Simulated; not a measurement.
# LaHg: stress in a strained cell

LaHg is deformed so: equal xx and yy strain of -1 %. What stress and forces result, by LAPW, PAW and all-electron datasets made for the crystal?

Computed with an electronic-structure code (DFT LDA, scalar-relativistic, unless a step's input says otherwise).

## Step 1: The system as given

Symmetry: Pm-3m, No. 221, cubic system. The conventional cell has a = 3.837 Å, b = 3.837 Å, c = 3.837 Å, α = 90.00°, β = 90.00°, γ = 90.00°. La (site symmetry m-3m) is surrounded by 8 Hg at 3.32 Å. Around Hg (site symmetry m-3m) lie 8 La at 3.32 Å.

Coordinates:

```xyz
2
Lattice="3.8370 0.0000 0.0000 0.0000 3.8370 0.0000 0.0000 0.0000 3.8370" Properties=species:S:1:pos:R:3 pbc="T T T"
La    1.9185    1.9185    1.9185
Hg    0.0000    0.0000    0.0000
```

Atoms are numbered in the order of the input: La1, Hg2.

## Step 2: After the deformation

Space group Pm-3m before, P4/mmm after.

## Step 3: LAPW, all electrons

File input.yaml:

```yaml
crystal:
  lattice:
    - [3.79863, 0.0, 0.0]
    - [0.0, 3.79863, 0.0]
    - [0.0, 0.0, 3.837]
  atoms:
    - { symbol: La, position: [0.5, 0.5, 0.5] }
    - { symbol: Hg, position: [0.0, 0.0, 0.0] }
kpoints:
  mp_grid: { grid: [11, 11, 11] }
  band_path:
    path:
      - [0.0, 0.0, 0.0]
      - [0.0, 0.5, 0.0]
      - [0.5, 0.5, 0.0]
      - [0.0, 0.0, 0.0]
      - [0.0, 0.0, 0.5]
      - [0.0, 0.5, 0.5]
      - [0.5, 0.5, 0.5]
      - [0.0, 0.0, 0.5]
      - [0.0, 0.5, 0.0]
    npoints: 5
scf:
  occupations: { method: fermi_dirac, width: 0.08 }
hamiltonian:
  xc: lda
  pseudopotentials: { kind: all_electron, lapw: { basis_error: 0.001 } }
output:
  forces: true
  stress: true
  eigenvalues: true
```

Command:

```bash
$ dft run input.yaml --threads 1 --pin off --max-ram 3072MiB --backend cpu --events-out ev --progress --plain --runs-dir out
```

The program printed, cut to the lines that bear on the results:

```text
LAPW: plane waves up to 6.570 Å⁻¹, error target 1.0e-3 eV per atom; small_component_spin mean_spin; La in spheres of 1.583 Å, 29 of its electrons in bands, Dirac shells []; Hg in spheres of 1.718 Å, 34 of its electrons in bands, Dirac shells []
[...]
Pseudopotentials: kind: all_electron
Pseudopotential: La, LAPW, valence charge 29, Koelling and Harmon's equation, gaussian nucleus
Pseudopotential: Hg, LAPW, valence charge 34, Koelling and Harmon's equation, gaussian nucleus
Functional definition: SPW92
[...]
Crystal: 2 atoms, lattice volume = 55.366 Å³
Basis set: ecut = 164.46690470637037 eV, 253 PW (Γ), exchange–correlation at level 2
Bands: 38, of which v1, the nominal top of the filled ones, is band 32 counted from 1 (31 counted from 0)
Symmetry: 16 space group operations
Space group: P4/mmm (ITA 123), of the structure as read, at distance tolerance 3.8e-5 Å
k-points: 126 of 1331
[...]
SCF iter   1: F=—  HF=-764475.137666 eV  |F-HF|=—  |Δ(HF+E_count)|=         —  Δρ=1.41e-2  dr2=2.48e-1  ethr=3.94e-4  ⟨swp⟩=2.2  Hψ=29710  notcnv=0
[...]
SCF iter  10: F=-764474.597178 eV  HF=-764474.597178 eV  |F-HF|=3.24e-8  |Δ(HF+E_count)|=   4.07e-7  Δρ=4.55e-6  dr2=3.01e-8  ethr=9.15e-11  ⟨swp⟩=3.0  Hψ=16198  notcnv=0
[...]
NSCF: frozen V_eff on 41 k-points
SCF converged after 10 iterations
Free energy (F): -764474.597178 eV
[...]
E sigma→0 (E₀):  -764474.569084 eV
Entropy (-TS):   -0.056188 eV (-28.094 meV/atom)
Fermi energy:    17.336031 eV
[...]
--- Forces (eV/Å), atoms counted from 1 ---
  atom   1  La     0.00000000     0.00000000     0.00000000
  atom   2  Hg    -0.00000000     0.00000000     0.00000000
[...]
--- Stress (GPa, compression-positive) ---
       -0.668831       0.000000       0.000000
        0.000000      -0.668831       0.000000
        0.000000       0.000000      -0.832692
  P = ⅓ Tr σ = -0.7235 GPa (-7.235 kbar)
--- Band table (eV; the first three rows and the last of 126) ---
[...]
```

It took 39 s on 1 thread of Intel Xeon Platinum 8375C at 2.90GHz (Ice Lake), shared host; peak memory 0.55 GiB.

This run gives: pressure -0.72 GPa; no gap.

## Step 4: PAW with frozen cores

File input.yaml:

```yaml
crystal:
  lattice:
    - [3.79863, 0.0, 0.0]
    - [0.0, 3.79863, 0.0]
    - [0.0, 0.0, 3.837]
  atoms:
    - { symbol: La, position: [0.5, 0.5, 0.5] }
    - { symbol: Hg, position: [0.0, 0.0, 0.0] }
kpoints:
  mp_grid: { grid: [11, 11, 11] }
scf:
  occupations: { method: fermi_dirac, width: 0.08 }
hamiltonian:
  xc: lda
  pseudopotentials: { kind: paw }
output:
  forces: true
  stress: true
  eigenvalues: true
  efg: { contact_densities: true }
```

Command:

```bash
$ dft run input.yaml --threads 1 --pin off --max-ram 3072MiB --backend cpu --events-out ev --progress --plain --runs-dir out
```

The program printed, cut to the lines that bear on the results:

```text
La, Hg: output.efg is read without spin–orbit coupling, which moves field gradients at and beside such atoms by some per cent and up to a factor of two; PAW files take it under magnetization.noncollinear and magnetization.spin_orbit
[...]
Pseudopotentials: kind: paw
Pseudopotential: La, paw, valence charge 11, recommended cutoff 420 eV (normal)
Pseudopotential: Hg, paw, valence charge 20, recommended cutoff 420 eV (normal)
Functional definition: SPW92
[...]
Crystal: 2 atoms, lattice volume = 55.366 Å³
Basis set: ecut = 420 eV, 1061 PW (Γ)
Bands: 20, of which v1, the nominal top of the filled ones, is band 16 counted from 1 (15 counted from 0)
Symmetry: 16 space group operations
Space group: P4/mmm (ITA 123), of the structure as read, at distance tolerance 3.8e-5 Å
k-points: 126 of 1331
[...]
  atom   2  Hg     0.00000000     0.00000000     0.00000000
[...]
--- Stress (GPa, compression-positive) ---
       -0.690317       0.000000       0.000000
        0.000000      -0.690317       0.000000
        0.000000       0.000000      -0.853591
  P = ⅓ Tr σ = -0.7447 GPa (-7.447 kbar)
--- PAW observables at the nuclei: V_zz in 10²¹ V/m², potentials from the cell's mean, atoms counted from 1 ---
  atom   1  La V_zz =    -0.570261   η = 0.0000   by run symmetry: allowed
            electrostatic potential = -9879.836844 V   contact ρ = 2238461.527437 e/Å³
  atom   2  Hg V_zz =    -0.061478   η = 0.0000   by run symmetry: allowed
            electrostatic potential = -16794.916524 V   contact ρ = 14075748.415368 e/Å³
--- Band table (eV; the first three rows and the last of 126) ---
  k-point 0: bands = ["-101.6351", "-49.9014", "-49.8996", "-49.8996", "-19.0520", "-2.4345", "-2.4040", "-2.4040", "6.2644", "6.2676", "6.7291", "6.7291", "6.7439", "6.7680", "13.9185", "13.9436", "15.3843", "15.4125", "15.4125", "15.4978"]
[...]
```

Wall time 8.4 s (1 thread of Intel Xeon Platinum 8375C at 2.90GHz (Ice Lake), shared host); peak memory 0.52 GiB.

This run gives: pressure -0.74 GPa; no gap; Vzz La1 -0.57 (η = 0.00), Hg2 -0.06 (η = 0.00) (10²¹ V/m²).

## Step 5: Datasets made for this crystal

Edit input.yaml of step 4 so:

```diff
@@ -14,3 +14,3 @@
   xc: lda
-  pseudopotentials: { kind: paw }
+  pseudopotentials: { kind: all_electron, datasets: crystal }
 output:
```

Command:

```bash
$ dft run input.yaml --threads 1 --pin off --max-ram 3072MiB --backend cpu --events-out ev --progress --plain --runs-dir out
```

The program printed, cut to the lines that bear on the results:

```text
[...]
band count auto-derived: 24 (N_el = 23.0; filled up to band 12; 16 by the electrons, moments and atoms)
La, Hg: output.efg is read without spin–orbit coupling, which moves field gradients at and beside such atoms by some per cent and up to a factor of two; PAW files take it under magnetization.noncollinear and magnetization.spin_orbit
[...]
Pseudopotentials: kind: all_electron
Pseudopotential: La, paw, valence charge 11, recommended cutoff 260 eV (normal), Koelling and Harmon's equation, gaussian nucleus
Pseudopotential: Hg, paw, valence charge 12, recommended cutoff 260 eV (normal), Koelling and Harmon's equation, gaussian nucleus
Functional definition: SPW92
[...]
Crystal: 2 atoms, lattice volume = 55.366 Å³
Basis set: ecut = 260 eV, 503 PW (Γ)
Bands: 24, of which v1, the nominal top of the filled ones, is band 12 counted from 1 (11 counted from 0)
[...]
  atom   2  Hg     0.00000000     0.00000000     0.00000000
[...]
--- Stress (GPa, compression-positive) ---
       -0.669657       0.000000       0.000000
        0.000000      -0.669657       0.000000
        0.000000       0.000000      -0.833462
  P = ⅓ Tr σ = -0.7243 GPa (-7.243 kbar)
--- PAW observables at the nuclei: V_zz in 10²¹ V/m², potentials from the cell's mean, atoms counted from 1 ---
  atom   1  La V_zz =    -0.566712   η = 0.0000   by run symmetry: allowed
            electrostatic potential = -9874.994041 V   contact ρ = 2237974.548800 e/Å³
  atom   2  Hg V_zz =    -0.061391   η = 0.0000   by run symmetry: allowed
            electrostatic potential = -16788.189716 V   contact ρ = 14066510.907296 e/Å³
--- Band table (eV; the first three rows and the last of 126) ---
  k-point 0: bands = ["-15.6859", "0.9284", "0.9588", "0.9588", "9.6249", "9.6282", "10.0908", "10.0908", "10.1055", "10.1281", "17.2797", "17.3047", "18.7629", "18.7913", "18.7913", "18.8786", "18.8917", "18.8917", "19.1091", "21.7669", "21.7669"]
[...]
```

Wall time 23 s (1 thread of Intel Xeon Platinum 8375C at 2.90GHz (Ice Lake), shared host); peak memory 0.73 GiB.

Result: pressure -0.72 GPa; no gap; Vzz La1 -0.57 (η = 0.00), Hg2 -0.06 (η = 0.00) (10²¹ V/m²).

## Step 6: Side by side

Stress (GPa, compression positive):

```
          method     xx     yy     zz    yz    xz    xy
            LAPW  -0.67  -0.67  -0.83  0.00  0.00  0.00
             PAW  -0.69  -0.69  -0.85  0.00  0.00  0.00
crystal datasets  -0.67  -0.67  -0.83  0.00  0.00  0.00
```

| method | pressure (GPa) | Vzz La1 (10²¹ V/m²) | Vzz Hg2 (10²¹ V/m²) | SCF cycles, all passes |
| --- | --- | --- | --- | --- |
| LAPW | -0.72 | – | – | 10 |
| PAW | -0.74 | -0.57 | -0.06 | 6 |
| crystal datasets | -0.72 | -0.57 | -0.06 | 9 |

## Step 7: What came out

| quantity | value |
| --- | --- |
| pressure | LAPW -0.72, PAW -0.74, crystal datasets -0.72 GPa |
| largest shear or deviatoric stress (LAPW) | 0.11 GPa |

In words: The largest part of the stress beyond the pressure is 0.11 GPa in size, in the zz component; the atoms are carried along and not relaxed. No run of the undeformed cell stands beside it, so the pressure holds what the given cell had before the change. PAW: stress within 0.02 GPa of LAPW. Crystal datasets: stress within 0.01 GPa of LAPW. Spin-orbit coupling is left out, though the cell holds Hg; in elements this heavy it can shift bands and gaps by tenths of an eV.
